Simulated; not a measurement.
# PC5: one candidate of a structure search, part 3 of 3

Aim: relax a trial structure of PC5 and see where it ends.

DFT PBE, scalar-relativistic, plane waves, PAW. Earlier steps stand in the parts before.

## (7) Final relaxation

The end of the coarse run is made exact in the group found at a tolerance of 0.06 Å and reduced to its primitive cell.

input.yaml reads:

```yaml
crystal:
  lattice:
    - [0.0, 3.0297760365, 3.0297760365]
    - [3.0297760365, 0.0, 3.0297760365]
    - [3.0297760365, 3.0297760365, 0.0]
  atoms:
    - { symbol: P, position: [0.0, 0.0, 0.0] }
    - { symbol: C, position: [0.25, 0.25, 0.25] }
    - { symbol: C, position: [0.5915824043, 0.5915824043, 0.225252787] }
    - { symbol: C, position: [0.5915824043, 0.225252787, 0.5915824043] }
    - { symbol: C, position: [0.225252787, 0.5915824043, 0.5915824043] }
    - { symbol: C, position: [0.5915824043, 0.5915824043, 0.5915824043] }
basis:
  ecutwfc: 420
kpoints:
  mp_grid: { grid: [10, 10, 10] }
hamiltonian:
  xc: pbe
scf:
  occupations: { method: gaussian, width: 0.1 }
output:
  forces: true
  stress: true
  eigenvalues: true
  write_density: true
  write_potential: true
  elf: true
  volumetric_format: npy
relax:
  adjacent_minimum: "off"
  f_tol: 0.01
  max_steps: 80
  cell: { stress_tol: 0.05 }
```

The run is started by

```bash
$ dft run input.yaml --threads 1 --pin off --max-ram 2560MiB --backend cpu --events-out ev --progress --plain --runs-dir out
```

Standard output:

```text
Warning: RAYON_NUM_THREADS=1 ignored (pool sized by the plan → 1); use --threads N
Engine: dft, aarch64-unknown-linux-gnu
Pseudopotentials: kind: paw
Pseudopotential: P, paw, valence charge 5, recommended cutoff 420 eV (normal), P.paw
Pseudopotential: C, paw, valence charge 4, recommended cutoff 420 eV (normal), C.paw
Functional definition: PBE
  parameter kappa = 0.804
  parameter beta = 0.06672455060314922
  exchange = pbe_x(kappa = kappa, mu = beta*pi^2/3)
  correlation = pbe_c(beta = beta)
Crystal: 6 atoms, lattice volume = 55.624 Å³
Basis set: ecut = 420 eV, 1067 PW (Γ), exchange–correlation on 60×60×60 points (8 copies of the dense FFT grid, shifted against one another)
Bands: 19, of which v1, the nominal top of the filled ones, is band 13 counted from 1 (12 counted from 0)
Symmetry: 24 space group operations
Space group: F-43m (ITA 216), of the structure as read, at distance tolerance 3.8e-5 Å
k-points: 47 of 1000 (time reversal used)
Non-local potential: P, projectors of the file, l = 0: 2, l = 1: 2, l = 2: 2
Non-local potential: C, projectors of the file, l = 0: 2, l = 1: 2, l = 2: 1
PAW form: soft (Blöchl's): semilocal exchange-correlation on the pseudo side does not see the compensation charge
PAW one-centre angular grid: P, 110 points (default); XC on 64 Gauss nodes
PAW one-centre angular grid: C, 110 points (default); XC on 64 Gauss nodes
Initial density: superposition of atomic densities (neutral atoms: chi_scale 0, normalization atom), corrected by the library's trained network
Initial wavefunctions: pseudopotential atomic-orbital guess
Functional: x = pbe(κ = 0.804, μ = 0.2195149727645171), c = pbe(β = 0.06672455060314922)
SCF iter   1: F=—  HF=-1990.014087 eV  |F-HF|=—  |Δ(HF+E_count)|=         —  Δρ=3.13e-2  dr2=1.08e0  ethr=1.77e-3  ⟨swp⟩=6.5  Hψ=5049  notcnv=0
preconditioner: auto → Kerker (q_TF=auto, 2.388 Å⁻¹)  [metal: Δε(μ)=0.020 eV  Ē_g=9.553 eV  σ=0.100 eV  W_gap=0.11  n_scr=14 (ndim 8)  ℏωp=24.9 eV  f_vac=0.000  D(μ)=3.28/eV (n_scr^D=26)]
SCF iter   2: F=—  HF=-1989.904890 eV  |F-HF|=—  |Δ(HF+E_count)|=   1.09e-1  Δρ=1.56e-2  dr2=2.85e-1  ethr=1.77e-3  ⟨swp⟩=1.8  Hψ=1323  notcnv=0
SCF iter   3: F=—  HF=-1989.872027 eV  |F-HF|=—  |Δ(HF+E_count)|=   3.29e-2  Δρ=2.82e-3  dr2=2.89e-3  ethr=1.14e-3  ⟨swp⟩=2.0  Hψ=1051  notcnv=0  defer=15
SCF iter   4: F=—  HF=-1989.872169 eV  |F-HF|=—  |Δ(HF+E_count)|=   1.42e-4  Δρ=7.97e-4  dr2=7.95e-4  ethr=1.16e-5  ⟨swp⟩=2.7  Hψ=1456  notcnv=0  defer=26
SCF iter   5: F=—  HF=-1989.872127 eV  |F-HF|=—  |Δ(HF+E_count)|=   4.20e-5  Δρ=2.93e-4  dr2=6.28e-5  ethr=3.18e-6  ⟨swp⟩=1.0  Hψ=874  notcnv=0  defer=26
SCF iter   6: F=—  HF=-1989.872120 eV  |F-HF|=—  |Δ(HF+E_count)|=   7.22e-6  Δρ=1.04e-4  dr2=8.37e-6  ethr=2.51e-7  ⟨swp⟩=1.3  Hψ=928  notcnv=0  defer=35
SCF iter   7: F=-1989.872119 eV  HF=-1989.872119 eV  |F-HF|=1.46e-8  |Δ(HF+E_count)|=   6.37e-7  Δρ=7.20e-6  dr2=3.84e-8  ethr=4.00e-10  ⟨swp⟩=13.5  Hψ=7421  notcnv=0
SCF 1 converged in 7 iterations: F = -1989.872119 eV  dr2 = 3.84e-8
relax step   1: F+E_penalty+E_count = -1989.87211890 eV  Δ(F+E_penalty+E_count) = +0.000e0 eV  max|allowed force component| = 2.331e-2 eV/Å  Δτ_max = 0.0000 Å  P = +0.299 GPa  Ω = 55.624 Å³  (7 SCF iters, dr2 threshold 1.00e-7 eV, accepted)
Crystal: 6 atoms, lattice volume = 55.713 Å³
Initial density: handed on by an earlier stage of this run
Initial wavefunctions: those handed on with the density
iter 1 solved again at ethr=1.93e-7 eV; its pass at ethr=3.10e-3 eV (dr2=4.82e-5 eV) is discarded
SCF iter   1: F=—  HF=-1989.871969 eV  |F-HF|=—  |Δ(HF+E_count)|=         —  Δρ=1.97e-4  dr2=4.63e-5  ethr=1.93e-7  ⟨swp⟩=2.0  Hψ=5854  notcnv=0
preconditioner: auto → Kerker (q_TF=auto, 2.387 Å⁻¹)  [metal: Δε(μ)=0.025 eV  Ē_g=9.431 eV  σ=0.100 eV  W_gap=0.14  n_scr=14 (ndim 8)  ℏωp=24.9 eV  f_vac=0.000  D(μ)=3.50/eV (n_scr^D=26)]
SCF iter   2: F=—  HF=-1989.871961 eV  |F-HF|=—  |Δ(HF+E_count)|=   7.36e-6  Δρ=1.18e-4  dr2=1.73e-5  ethr=1.85e-7  ⟨swp⟩=1.0  Hψ=893  notcnv=0
iter 3 did not close the SCF: its close was put off for the readings that it lacked (scf_convergence_deferred on its scf_iter line)
SCF iter   3: F=-1989.871958 eV  HF=-1989.871958 eV  |F-HF|=2.47e-8  |Δ(HF+E_count)|=   3.35e-6  Δρ=1.14e-5  dr2=7.32e-8  ethr=6.90e-8  ⟨swp⟩=2.1  Hψ=1363  notcnv=0
iter 4 did not close the SCF: its close was put off for the readings that it lacked (scf_convergence_deferred on its scf_iter line)
SCF iter   4: F=-1989.871958 eV  HF=-1989.871958 eV  |F-HF|=6.92e-10  |Δ(HF+E_count)|=   9.72e-9  Δρ=2.73e-6  dr2=2.88e-9  ethr=2.93e-10  ⟨swp⟩=2.2  Hψ=1495  notcnv=0
iter 5 did not close the SCF: its close was put off for the readings that it lacked (scf_convergence_deferred on its scf_iter line)
SCF iter   5: F=-1989.871958 eV  HF=-1989.871958 eV  |F-HF|=1.77e-10  |Δ(HF+E_count)|=  7.19e-11  Δρ=5.93e-7  dr2=3.31e-10  ethr=1.15e-11  ⟨swp⟩=2.6  Hψ=1504  notcnv=0
SCF iter   6: F=-1989.871958 eV  HF=-1989.871958 eV  |F-HF|=2.27e-13  |Δ(HF+E_count)|=  3.80e-11  Δρ=1.65e-7  dr2=1.48e-11  ethr=1.33e-12  ⟨swp⟩=5.3  Hψ=5116  notcnv=0
SCF 2 converged in 6 iterations: F = -1989.871958 eV  dr2 = 1.48e-11
relax step   2: F+E_penalty+E_count = -1989.87195785 eV  Δ(F+E_penalty+E_count) = +1.610e-4 eV  max|allowed force component| = 1.692e-2 eV/Å  Δτ_max = 0.0002 Å  P = +0.098 GPa  Ω = 55.713 Å³  energy of the carried Pulay correction = -2.401e-4 eV  (6 SCF iters, dr2 threshold 2.23e-7 eV, accepted)
Crystal: 6 atoms, lattice volume = 55.720 Å³
iter 1 solved again at ethr=2.66e-7 eV; its pass at ethr=3.10e-3 eV (dr2=6.65e-5 eV) is discarded
SCF iter   1: F=—  HF=-1989.871990 eV  |F-HF|=—  |Δ(HF+E_count)|=         —  Δρ=2.52e-4  dr2=6.99e-5  ethr=2.66e-7  ⟨swp⟩=1.0  Hψ=5656  notcnv=0
preconditioner: auto → Kerker (q_TF=auto, 2.387 Å⁻¹)  [metal: Δε(μ)=0.024 eV  Ē_g=9.427 eV  σ=0.100 eV  W_gap=0.13  n_scr=14 (ndim 8)  ℏωp=24.9 eV  f_vac=0.000  D(μ)=3.49/eV (n_scr^D=26)]
SCF iter   2: F=—  HF=-1989.871979 eV  |F-HF|=—  |Δ(HF+E_count)|=   1.05e-5  Δρ=1.47e-4  dr2=2.49e-5  ethr=2.66e-7  ⟨swp⟩=1.0  Hψ=893  notcnv=0
SCF iter   3: F=—  HF=-1989.871975 eV  |F-HF|=—  |Δ(HF+E_count)|=   4.33e-6  Δρ=1.38e-5  dr2=1.41e-7  ethr=9.96e-8  ⟨swp⟩=2.0  Hψ=1347  notcnv=0
SCF iter   4: F=—  HF=-1989.871973 eV  |F-HF|=—  |Δ(HF+E_count)|=   1.84e-6  Δρ=3.84e-6  dr2=4.96e-9  ethr=5.63e-10  ⟨swp⟩=2.3  Hψ=1490  notcnv=0
iter 5 did not close the SCF: its close was put off for the readings that it lacked (scf_convergence_deferred on its scf_iter line)
SCF iter   5: F=-1989.871973 eV  HF=-1989.871973 eV  |F-HF|=3.79e-10  |Δ(HF+E_count)|=  1.00e-11  Δρ=8.68e-7  dr2=7.27e-10  ethr=1.98e-11  ⟨swp⟩=2.6  Hψ=1504  notcnv=0
SCF iter   6: F=-1989.871973 eV  HF=-1989.871973 eV  |F-HF|=5.68e-12  |Δ(HF+E_count)|=  9.37e-11  Δρ=2.08e-7  dr2=3.33e-11  ethr=2.91e-12  ⟨swp⟩=5.0  Hψ=4566  notcnv=0
SCF 3 converged in 6 iterations: F = -1989.871973 eV  dr2 = 3.33e-11
relax step   3: F+E_penalty+E_count = -1989.87197316 eV  Δ(F+E_penalty+E_count) = -1.531e-5 eV  max|allowed force component| = 3.782e-3 eV/Å  Δτ_max = 0.0004 Å  P = +0.011 GPa  Ω = 55.720 Å³  energy of the carried Pulay correction = -2.587e-4 eV  (6 SCF iters, accepted)
Initial wavefunctions: pseudopotential atomic-orbital guess (no wavefunctions were taken with the density)
iter 1 solved again at ethr=1.43e-7 eV; its pass at ethr=3.10e-3 eV (dr2=3.57e-5 eV) is discarded
SCF iter   1: F=—  HF=-1989.872293 eV  |F-HF|=—  |Δ(HF+E_count)|=         —  Δρ=1.03e-5  dr2=1.09e-8  ethr=1.43e-7  ⟨swp⟩=3.3  Hψ=7585  notcnv=0
eigensolver tolerance schedule: the retry pair's looser diagonalisation over-reported the residual by 3284.89 of it (diagonalisation noise at 0.18 of the residual, at the tolerance the schedule requests for it); recorded, not acted on — ethr = c·dr2/N_el stays at c = 1.0e-1
preconditioner: auto → Kerker (q_TF=auto, 2.387 Å⁻¹)  [metal: Δε(μ)=0.023 eV  Ē_g=9.429 eV  σ=0.100 eV  W_gap=0.13  n_scr=14 (ndim 8)  ℏωp=24.9 eV  f_vac=0.000  D(μ)=3.50/eV (n_scr^D=26)]
SCF iter   2: F=—  HF=-1989.872290 eV  |F-HF|=—  |Δ(HF+E_count)|=   2.46e-6  Δρ=5.43e-6  dr2=2.70e-9  ethr=4.35e-11  ⟨swp⟩=3.1  Hψ=1830  notcnv=0
iter 3 did not close the SCF: its close was put off for the readings that it lacked (scf_convergence_deferred on its scf_iter line)
SCF iter   3: F=-1989.872290 eV  HF=-1989.872290 eV  |F-HF|=1.73e-11  |Δ(HF+E_count)|=   5.96e-9  Δρ=5.38e-7  dr2=5.61e-11  ethr=1.08e-11  ⟨swp⟩=2.0  Hψ=1392  notcnv=0
iter 4 did not close the SCF: its close was put off for the readings that it lacked (scf_convergence_deferred on its scf_iter line)
SCF iter   4: F=-1989.872290 eV  HF=-1989.872290 eV  |F-HF|=2.73e-12  |Δ(HF+E_count)|=  3.50e-11  Δρ=1.49e-7  dr2=8.21e-12  ethr=1.00e-12  ⟨swp⟩=1.3  Hψ=909  notcnv=0
iter 5 did not close the SCF: its close was put off for the readings that it lacked (scf_convergence_deferred on its scf_iter line)
SCF iter   5: F=-1989.872290 eV  HF=-1989.872290 eV  |F-HF|=4.55e-13  |Δ(HF+E_count)|=  4.55e-13  Δρ=2.54e-8  dr2=5.18e-13  ethr=1.00e-12  ⟨swp⟩=1.1  Hψ=899  notcnv=0
iter 6 did not close the SCF: its close was put off for the readings that it lacked (scf_convergence_deferred on its scf_iter line)
SCF iter   6: F=-1989.872290 eV  HF=-1989.872290 eV  |F-HF|=6.82e-13  |Δ(HF+E_count)|=  6.82e-13  Δρ=7.74e-9  dr2=5.29e-14  ethr=1.00e-12  ⟨swp⟩=1.0  Hψ=895  notcnv=0
SCF iter   7: F=-1989.872290 eV  HF=-1989.872290 eV  |F-HF|=0.00e0  |Δ(HF+E_count)|=  2.27e-13  Δρ=2.10e-9  dr2=1.54e-15  ethr=1.00e-12  ⟨swp⟩=5.1  Hψ=4201  notcnv=0
SCF 4 converged in 7 iterations: F = -1989.872290 eV  dr2 = 1.54e-15
relax step   4: F+E_penalty+E_count = -1989.87229006 eV  Δ(F+E_penalty+E_count) = -3.169e-4 eV  max|allowed force component| = 3.827e-3 eV/Å  Δτ_max = 0.0000 Å  P = +0.019 GPa  Ω = 55.720 Å³  stress off target by 1.90e-2 GPa  SCF on the basis re-selected at this cell (its energy is not comparable with the rows above)  (7 SCF iters)
basis re-selected at this cell: Δ(F+E_penalty+E_count) = -3.169e-4 eV, ΔP = +0.008 GPa vs the last step (what re-selecting the basis moved, of the pressure what is left beyond the Pulay correction that the steps carried, after the strain that the cell walked since its last selection, with what the two solves' SCF thresholds leave and, on support functions, any second-order correction that the steps lacked; it is no measure of the basis error at this ecutwfc). This SCF's stress stands 1.90e-2 GPa from its target on what of the cell is left free (relax.cell.stress_tol is 5.00e-2 GPa) and its largest allowed force component is 3.83e-3 eV/Å (relax.f_tol is 1.00e-2 eV/Å): within both
SCF converged after 7 iterations
Free energy (F): -1989.872290 eV
Harris-Foulkes:  -1989.872290 eV  (|F-HF|=0.00e0)
Internal energy: -1989.854799 eV  (E = F + TS)
E sigma→0 (E₀):  -1989.863545 eV
Entropy (-TS):   -0.017491 eV (-2.915 meV/atom)
Fermi energy:    8.548518 eV
--- Per-component energies (eV) ---
  E_band       = 40.377729
  E_kinetic    = 478.475056
  E_local      = -478.499328  (includes V_loc(G=0)·N_el)
  E_nonlocal   = 173.882075
  E_hartree    = 122.560851
  E_xc         = -292.292607
  E_vxc        = -346.143055  (∫ρ·V_xc dr)
  E_paw        = -1058.746156  (= ΣΔE_a)
  E_vpaw       = -32.458745  (= ΣTr[D̂ρ^β])
  E_aug_tail   = 0.000024  (compensation charges beyond the density's cutoff)
  E_ewald      = -935.234715
  E_smearing   = -0.017491  (= −TS)
  E_closure    = -0.000000  (closes the sum)
  Σ components = -1989.872290   (vs F -1989.872290, Δ=0.00e0)
--- Forces (eV/Å), atoms counted from 1 ---
  atom   1  P      0.00000000     0.00000000     0.00000000
  atom   2  C     -0.00000000    -0.00000000    -0.00000000
  atom   3  C     -0.00382653    -0.00382653     0.00382653
  atom   4  C     -0.00382653     0.00382653    -0.00382653
  atom   5  C      0.00382653    -0.00382653    -0.00382653
  atom   6  C      0.00382653     0.00382653     0.00382653
  max |Σ_I F_I| component: 2.70e-16 eV/Å
--- Stress (GPa, compression-positive) ---
        0.019043      -0.000000      -0.000000
       -0.000000       0.019043       0.000000
       -0.000000       0.000000       0.019043
  P = ⅓ Tr σ = 0.0190 GPa (0.190 kbar)
--- Band table (eV; the first three rows and the last of 47) ---
  k-point 0: bands = ["-12.0027", "-3.9134", "-0.4024", "-0.4024", "-0.4024", "1.6366", "4.5868", "4.5868", "4.5868", "5.2254", "5.9513", "5.9513", "7.0519", "7.0519", "7.0519", "11.6395", "11.6395", "11.6395", "16.8487"]
  k-point 1: bands = ["-11.9731", "-4.0219", "-0.4286", "-0.4286", "-0.3479", "1.4246", "4.5116", "4.6268", "4.6268", "5.3434", "5.5354", "5.5354", "7.6231", "7.6988", "7.6988", "11.3883", "11.5778", "11.5778", "16.5754"]
  k-point 2: bands = ["-11.8936", "-4.2865", "-0.4911", "-0.4911", "-0.3964", "1.2746", "3.9650", "4.3183", "4.3183", "5.5784", "5.5784", "6.2752", "8.5162", "8.6917", "8.6917", "10.9377", "11.3938", "11.3938", "15.9745"]
  k-point 46: bands = ["-11.5760", "-3.7332", "-3.3226", "-2.2327", "0.3259", "1.8047", "2.8713", "4.4403", "6.3777", "7.4442", "7.8241", "7.8568", "8.2848", "9.4237", "9.7143", "10.0284", "11.5518", "11.7982", "14.2577"]
--- Relaxed structure (3 steps of the walk, 3 accepted, 1 SCFs on fresh bases) ---
  F+E_penalty+E_count = -1989.87229006 eV   max|allowed force component| = 3.827e-3 eV/Å   (the final SCF, on the basis selected at the relaxed cell)
  cell:  # Å, volume = 55.7200 Å³
    - [-8.025210951810553e-34, 3.031519969609495, 3.031519969609495]
    - [3.031519969609495, 2.7132856075169014e-33, 3.031519969609495]
    - [3.031519969609495, 3.031519969609495, 1.783380211513456e-33]
  atoms:
    - { symbol: P, position: [-2.312964632481627e-18, -2.3144556697720404e-18, -2.30550944602956e-18] }
    - { symbol: C, position: [0.25, 0.25, 0.25] }
    - { symbol: C, position: [0.5916031053032429, 0.5916031053032429, 0.22519068409027143] }
    - { symbol: C, position: [0.5916031053032429, 0.22519068409027143, 0.5916031053032429] }
    - { symbol: C, position: [0.22519068409027143, 0.5916031053032429, 0.5916031053032429] }
    - { symbol: C, position: [0.5916031053032429, 0.5916031053032429, 0.5916031053032429] }
```

Run time: 30 s. Hardware: 1 thread of Arm Neoverse V1, shared host; peak memory 0.35 GiB.

The steps of the relaxation:

```
step  energy from step 1 (eV/cell)  largest force component (eV/Å)  pressure (GPa)  volume (Å³)
   1                        0.0000                          0.0233            0.30        55.62
   2                        0.0002                          0.0169            0.10        55.71
   3                        0.0001                          0.0038            0.01        55.72
   4                       -0.0002                          0.0038            0.02        55.72
```

Step 1 is the start. Step 4 repeats the geometry before it on a plane-wave basis chosen anew for that cell, so its energy need not be comparable with the rows above.

Lengths and angles in the start's conventional setting:

|  | before | after | change |
| --- | --- | --- | --- |
| a (Å) | 6.060 | 6.063 | +0.1 % |
| b (Å) | 6.060 | 6.063 | +0.1 % |
| c (Å) | 6.060 | 6.063 | +0.1 % |
| volume (Å³/atom) | 9.27 | 9.29 | +0.2 % |
| shortest distance (Å) | 1.570 | 1.571 | +0.1 % |
| space group (0.01 Å) | F-43m | F-43m | same |

Forces and stress were held to the start's 24 operations: a distortion of lower symmetry was not tested.

Axes a, b and c in the maps are those of this run's conventional cell (a, b, c = 6.063, 6.063, 6.063 Å).

Density in a lattice plane of the grid's cell (edges 6.06 and 6.06 Å, at 0.092 of the third edge), which holds C.

Ten even steps from ' ' (0.14 e/Å³) to '@' (1.74 e/Å³):
```
----::..        ..::--++##%%@@%%**--..    ..::::
::::....          ..::--**%%@@@@%%==..      ..::
....                ..::==##@@@@**::            
                      ..::--====::..            
            ..            ......          ......
::..                                  ..::====--
==::..                ....            ::**@@@@##
**--::..          ....::::::..      ..==%%@@@@%%
##++--::..        ..::----::::..    ..--**%%@@%%
######**--..      ..::::::--::..      ..--**####
##%%@@%%**--..    ..::::----::..        ..::--++
**%%@@@@%%==..      ..::::::....          ..::--
==##@@@@**::            ....                ..::
::--====::..                                  ..
  ......          ......            ..          
              ..::====--::..                    
..            ::**@@@@##==::..                ..
::::..      ..==%%@@@@%%**--::..          ....::
--::::..    ..--**%%@@%%##++--::..        ..::--
::--::..      ..--**##########**--..      ..::::
```
Columns run along the first of these edges and rows up along the second, over one cell in 24 and 20 even steps from the bottom left corner. Atoms in the plane (fractional): C at (0.41, 0.09), C at (0.91, 0.59), C at (0.09, 0.41), C at (0.59, 0.91).

ELF in the same plane.

Ten even steps from '0' (0.09) to '9' (0.86):
```
899731124556741388523788
998521001236620289721478
554222110025776899610134
211124431013689997200122
310024542001356751015765
631012442111222100279998
752001122245543101699867
663210012589987412798202
765542113799888732588314
876776314898789841367767
741388523788899731124556
620289721478998521001236
776899610134554222110025
689997200122211124431013
356751015765310024542001
222100279998631012442111
543101699867752001122245
987412798202663210012589
888732588314765542113799
789841367767876776314898
```
Columns run along the first of these edges and rows up along the second, over one cell in 24 and 20 even steps from the bottom left corner. Atoms in the plane (fractional): C at (0.41, 0.09), C at (0.91, 0.59), C at (0.09, 0.41), C at (0.59, 0.91).

Both are smooth fields of the valence electrons: close to the nuclei they are not physical.

The highest ELF values outside the cores: 0.91 beside C, off the lines to its neighbours, 0.7 Å from C; 0.86 in the shell around C, 0.7 Å from C; 0.84 in the shell around P, 0.8 Å from P.

## (8) Outcome

This closing draws on all 3 parts. Changes of volume or cell count from the first structure of part 1.

| quantity | value |
| --- | --- |
| symmetry at the end (tolerance 0.05 Å) | space group F-43m (No. 216) |
| conventional cell | a = 6.063 Å, b = 6.063 Å, c = 6.063 Å, α = 90.00°, β = 90.00°, γ = 90.00° |
| volume | 9.29 Å³/atom |
| energy over the elements, black P | +3.42 eV/atom |
| gap on the mesh | none (metal) |

The space group F-43m (No. 216) is kept, and the volume per atom shrinks by 29.4 % from the first guess. The formation energy is positive, so the separate elements lie lower. No finished test with a distortion of lower symmetry is shown, so the end may be a saddle point. Other magnetic orders were not searched.
